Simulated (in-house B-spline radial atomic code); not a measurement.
# Md³⁰⁺: ionisation energy by several methods

Aim: the ionisation energy of Md³⁰⁺ by several methods, each as the difference of two self-consistent energies (Md³⁰⁺ and the next ion, [Xe] 4f14 5d2).

Method: non-relativistic, several functionals, spin-polarised, exact exchange averaged over the configuration; spherical all-electron atom at the radial basis limit. Code: in-house B-spline radial atomic code version 1.

### Step 1. The system

- element: mendelevium (Z = 101)
- charge: +30
- electrons: 71
- configuration: [Xe] 4f14 5d3
- nucleus: point

The outer shells:

[Xe] 4f14 5d3
```
[Xe] core
4f [↑↓][↑↓][↑↓][↑↓][↑↓][↑↓][↑↓]
5d [↑ ][↑ ][↑ ][  ][  ]
```

Where spins are not typed, each open shell is filled with up spins first.

### Step 2. M06-2X, a global hybrid

The run's settings:

```ini
Z = 101
electrons = 71.0
configuration = [Xe] 4f14 5d3
hamiltonian = nr
method = m062x
spin_polarised = True
exact_exchange = averaged over the configuration
```

Launch:

```
> python run_scf.py task.json out
```

One command runs all members of the session, one after another, from task.json.

Results of the run (chosen fields of its result record, rounded):

```text
{
  "status": "converged",
  "scf [iteration, energy, orbital gradient]": [
    [1, -31660.2052346, 0.423],
    [2, -31660.2246172, 0.00513],
    [3, -31660.2247417, 0.00179],
    [4, -31660.2247522, 0.000813],
    [5, -31660.2247535, 0.000169],
    [6, -31660.2247536, 3.57e-05],
    [7, -31660.2247536, 1.51e-06],
    [8, -31660.2247536, 1.26e-07]
  ],
  "energy [hartree]": {"total": -31660.2247536, "kinetic": 31655.3427631, "nuclear": -72802.6474453, "coulomb": 9961.64749198, "exact_exchange": -252.565179566, "xc": -222.002383864},
  "orbitals [hartree, bohr; first row names the columns]": [
    ["name", "occ", "eps", "<r>", "<r^2>", "<1/r>", "r_max", "density_at_nucleus", "spin_orbit_zeta"],
    ["1s up", 1.0, -4526.8353, 0.014966, 0.00029915, 100.41, 0.0099377, 324310.0, "-"],
    ["1s down", 1.0, -4526.8333, 0.014966, 0.00029915, 100.41, 0.0099377, 324310.0, "-"],
    ["2s up", 1.0, -829.4111, 0.06241, 0.0045597, 23.91, 0.053645, 36735.0, "-"],
    ["2s down", 1.0, -829.37108, 0.06241, 0.0045598, 23.909, 0.053645, 36734.0, "-"],
    ["2p up", 3.0, -806.16291, 0.052554, 0.003338, 23.969, 0.041435, "-", 99.174],
    ["2p down", 3.0, -806.1109, 0.052554, 0.003338, 23.969, 0.041434, "-", 99.177],
    ["3s up", 1.0, -239.95353, 0.15414, 0.027038, 9.5023, 0.1441, 8664.4, "-"],
    ["3s down", 1.0, -239.91433, 0.15414, 0.027036, 9.503, 0.14409, 8666.0, "-"],
    ["3p up", 3.0, -228.26854, 0.14577, 0.024534, 9.48, 0.13465, "-", 22.92],
    ["3p down", 3.0, -228.23396, 0.14576, 0.024531, 9.4809, 0.13464, "-", 22.926],
    ["3d up", 5.0, -206.3469, 0.12579, 0.018387, 9.4398, 0.1044, "-", 3.8885],
    ["3d down", 5.0, -206.30397, 0.12581, 0.018391, 9.4389, 0.10442, "-", 3.8874],
    ["4s up", 1.0, -86.199499, 0.32151, 0.11607, 4.4183, 0.3092, 2456.7, "-"],
    ["4s down", 1.0, -86.11917, 0.32123, 0.11587, 4.4227, 0.30914, 2461.7, "-"],
    ["4p up", 3.0, -80.598802, 0.31879, 0.11491, 4.3577, 0.30474, "-", 6.3205],
    ["4p down", 3.0, -80.518224, 0.31849, 0.11469, 4.362, 0.30467, "-", 6.3329],
    ["4d up", 5.0, -70.071146, 0.31079, 0.1106, 4.229, 0.29049, "-", 0.99725],
    ["4d down", 5.0, -69.971678, 0.31053, 0.1104, 4.2319, 0.29047, "-", 0.99838],
    ["5s up", 1.0, -40.459685, 0.60426, 0.40595, 2.2883, 0.59846, 801.52, "-"],
    ["5s down", 1.0, -40.255207, 0.60481, 0.40654, 2.2834, 0.59937, 796.66, "-"],
    ["5p up", 3.0, -37.888892, 0.6145, 0.42114, 2.2291, 0.60692, "-", 2.0114],
    ["5p down", 3.0, -37.620114, 0.61534, 0.42217, 2.2232, 0.6078, "-", 1.9962],
    ["4f up", 7.0, -55.340655, 0.28968, 0.096576, 4.0341, 0.24061, "-", 0.22473],
    ["4f down", 7.0, -55.280834, 0.28926, 0.096266, 4.0385, 0.24058, "-", 0.22529],
    ["5d up", 3.0, -33.299783, 0.63487, 0.45249, 2.1113, 0.62307, "-", 0.30201]
  ],
  "sum_r [bohr^k]": {"-1": 720.8183, "1": 19.42791, "2": 8.490451},
  "density_at_nucleus [bohr^-3]": 745935.3,
  "spin_density_at_nucleus [bohr^-3]": -1.28269,
  "mass_velocity [hartree]": -9023.494,
  "darwin [hartree]": 6301.923,
  "radius_at_0.001 [bohr]": 1.462,
  "radius_enclosing_fraction [bohr]": {"0.5": 0.2296, "0.9": 0.5872, "0.99": 0.9172},
  "slater [hartree]": {
    "F0(5p up,5p up)": 1.457,
    "F2(5p up,5p up)": 0.78612,
    "F0(5p up,5p down)": 1.4561,
    "F2(5p up,5p down)": 0.78615,
    "F0(5p up,5d up)": 1.4327,
    "F2(5p up,5d up)": 0.76491,
    "G1(5p up,5d up)": 0.97017,
    "G3(5p up,5d up)": 0.62291,
    "F0(5p down,5p down)": 1.4551,
    "F2(5p down,5p down)": 0.78617,
    "F0(5p down,5d up)": 1.4318,
    "F2(5p down,5d up)": 0.76499,
    "F0(5d up,5d up)": 1.4104,
    "F2(5d up,5d up)": 0.74875,
    "F4(5d up,5d up)": 0.51958
  },
  "ionisation_energy [hartree]": 33.5965615
}
```

It took 0.34 s on 1 thread, shared host.

The run also solves the next ion with the same method; the record keeps the difference, ionisation_energy. radius_at_0.001 is where the density falls to 0.001 electrons per bohr³. Meta-GGA runs start from a PBE run whose iterations are not counted.

Radial density 4πr²n(r) and radial functions P(r) = rR(r):

```
r (bohr)      4πr²n  5p down    5d up
 0.00118      10.29   0.0040   0.0000
 0.00176      20.35   0.0085   0.0001
 0.00261      37.71   0.0180   0.0003
 0.00388      64.56   0.0372   0.0011
 0.00578      98.11   0.0749   0.0033
 0.00859      125.4   0.1427   0.0100
  0.0128      130.6   0.2527   0.0287
  0.0190      123.1   0.3933   0.0763
  0.0282      146.4   0.4941   0.1833
  0.0420      188.7   0.3876   0.3803
  0.0625      173.1  -0.0783   0.6135
  0.0929      176.5  -0.6317   0.6182
   0.138      173.8  -0.4192   0.0368
   0.205      128.8   0.6704  -0.8137
   0.306      130.9   0.7193  -0.5950
   0.454      48.58  -0.9375   0.8873
   0.676      26.55  -1.5033   1.4818
    1.00      3.152  -0.5167   0.6073
    1.49    0.01941  -0.0365   0.0576
    2.22  2.359e-06  -0.0002   0.0008
```

On the record's full grid the radial density has clear maxima near r = 0.011, 0.042, 0.11, 0.25 bohr.

X-ray form factor of the spherical density:

```
sinθ/λ (1/Å)  f (electrons)
           0         71.000
         0.1         70.380
         0.2         68.581
         0.3         65.779
         0.4         62.229
         0.6         54.030
         0.8         45.967
           1         39.083
         1.4         28.939
         1.8         21.881
         2.5         14.790
           4          9.051
           6          4.909
```

### Step 3. HSE06, a range-separated hybrid

Settings: those of step 2 with these lines changed.

```diff
@@ -4,3 +4,3 @@
 hamiltonian = nr
-method = m062x
+method = hse06
 spin_polarised = True
```

Results of the run:

```text
{
  "status": "converged",
  "iterations": 9,
  "energy [hartree]": {"total": -31656.7765014, "kinetic": 31652.330705, "nuclear": -72797.5390126, "coulomb": 9959.82509785, "exact_exchange": -115.849482406, "xc": -355.543809197},
  "orbitals [hartree, bohr; first row names the columns]": [
    ["name", "occ", "eps", "<r>"],
    ["1s up", 1.0, -4520.3555, 0.014962],
    ["1s down", 1.0, -4520.3542, 0.014962],
    ["2s up", 1.0, -827.03296, 0.062387],
    ["2s down", 1.0, -826.97309, 0.062387],
    ["2p up", 3.0, -803.43497, 0.052563],
    ["2p down", 3.0, -803.3833, 0.052562],
    ["3s up", 1.0, -238.70574, 0.15401],
    ["3s down", 1.0, -238.67673, 0.15399],
    ["3p up", 3.0, -226.9675, 0.14572],
    ["3p down", 3.0, -226.94042, 0.14571],
    ["3d up", 5.0, -205.16158, 0.12578],
    ["3d down", 5.0, -205.11806, 0.12579],
    ["4s up", 1.0, -85.599132, 0.32082],
    ["4s down", 1.0, -85.560797, 0.32071],
    ["4p up", 3.0, -79.972237, 0.31841],
    ["4p down", 3.0, -79.928553, 0.3183],
    ["4d up", 5.0, -69.478247, 0.31065],
    ["4d down", 5.0, -69.414987, 0.31057],
    ["5s up", 1.0, -40.189827, 0.60471],
    ["5s down", 1.0, -39.914326, 0.60465],
    ["5p up", 3.0, -37.651889, 0.61527],
    ["5p down", 3.0, -37.353278, 0.61544],
    ["4f up", 7.0, -54.861018, 0.28973],
    ["4f down", 7.0, -54.812329, 0.28954],
    ["5d up", 3.0, -33.092705, 0.63611]
  ],
  "sum_r [bohr^k]": {"-1": 720.7677, "1": 19.43269, "2": 8.495139},
  "ionisation_energy [hartree]": 33.5849064
}
```

It took 0.59 s on 1 thread, shared host.

### Step 4. ωB97X, a range-separated hybrid

Settings: those of step 3 with these lines changed.

```diff
@@ -4,3 +4,3 @@
 hamiltonian = nr
-method = hse06
+method = wb97x
 spin_polarised = True
```

Results of the run:

```text
{
  "status": "converged",
  "iterations": 9,
  "energy [hartree]": {"total": -31658.6474984, "kinetic": 31654.3017202, "nuclear": -72800.6965073, "coulomb": 9960.9121353, "exact_exchange": -83.6495073269, "xc": -389.515339315},
  "orbitals [hartree, bohr; first row names the columns]": [
    ["name", "occ", "eps", "<r>"],
    ["1s up", 1.0, -4518.0562, 0.014962],
    ["1s down", 1.0, -4518.0549, 0.014962],
    ["2s up", 1.0, -826.11585, 0.062389],
    ["2s down", 1.0, -826.06108, 0.062389],
    ["2p up", 3.0, -802.63317, 0.05256],
    ["2p down", 3.0, -802.58723, 0.052559],
    ["3s up", 1.0, -238.30348, 0.15403],
    ["3s down", 1.0, -238.27574, 0.15402],
    ["3p up", 3.0, -226.61909, 0.14573],
    ["3p down", 3.0, -226.59309, 0.14572],
    ["3d up", 5.0, -204.89248, 0.12577],
    ["3d down", 5.0, -204.85266, 0.12577],
    ["4s up", 1.0, -85.423609, 0.32099],
    ["4s down", 1.0, -85.393681, 0.3209],
    ["4p up", 3.0, -79.831026, 0.31855],
    ["4p down", 3.0, -79.796397, 0.31845],
    ["4d up", 5.0, -69.396531, 0.3107],
    ["4d down", 5.0, -69.346145, 0.31061],
    ["5s up", 1.0, -40.228129, 0.6044],
    ["5s down", 1.0, -39.971178, 0.60431],
    ["5p up", 3.0, -37.71779, 0.61467],
    ["5p down", 3.0, -37.444089, 0.61476],
    ["4f up", 7.0, -54.857361, 0.28969],
    ["4f down", 7.0, -54.814301, 0.28951],
    ["5d up", 3.0, -33.186705, 0.63482]
  ],
  "sum_r [bohr^k]": {"-1": 720.799, "1": 19.42552, "2": 8.483565},
  "ionisation_energy [hartree]": 33.586672
}
```

Wall time 0.71 s (1 thread, shared host).

### Step 5. The ladder

| method | rung | total energy (hartree) | ΔSCF (eV) | −ε highest (eV) | ΔSCF less tabulated (eV) |
| --- | --- | --- | --- | --- | --- |
| M06-2X | global hybrid | -31660.2248 | 914.21 | 906.13 (5d up) | -5.79 |
| HSE06 | range-separated hybrid | -31656.7765 | 913.89 | 900.50 (5d up) | -6.11 |
| ωB97X | range-separated hybrid | -31658.6475 | 913.94 | 903.06 (5d up) | -6.06 |

**Reading.** Tables give 920 ± 4 eV (tabulated theoretical; NIST Atomic Spectra Database) for the ionisation energy. M06-2X misses by -5.79 eV, the least, and HSE06 by -6.11 eV (0.66 %), the most. All methods miss on the same side by much the same amount, which points to something that they share. These runs lack relativity altogether, which can outweigh the gaps between the methods, so the nearest may be so by luck. These runs leave out relativity, which matters at this nuclear charge. Open shells are averaged (over orientations, and over spins where the run is restricted), while tables refer to the lowest levels.

What each method cost (CPU seconds, one thread, shared host; runs marked * also made radial tables):

| method | CPU time | miss (eV) |
| --- | --- | --- |
| M06-2X* | 0.34 s | -5.79 |
| HSE06* | 0.59 s | -6.11 |
| ωB97X | 0.71 s | -6.06 |
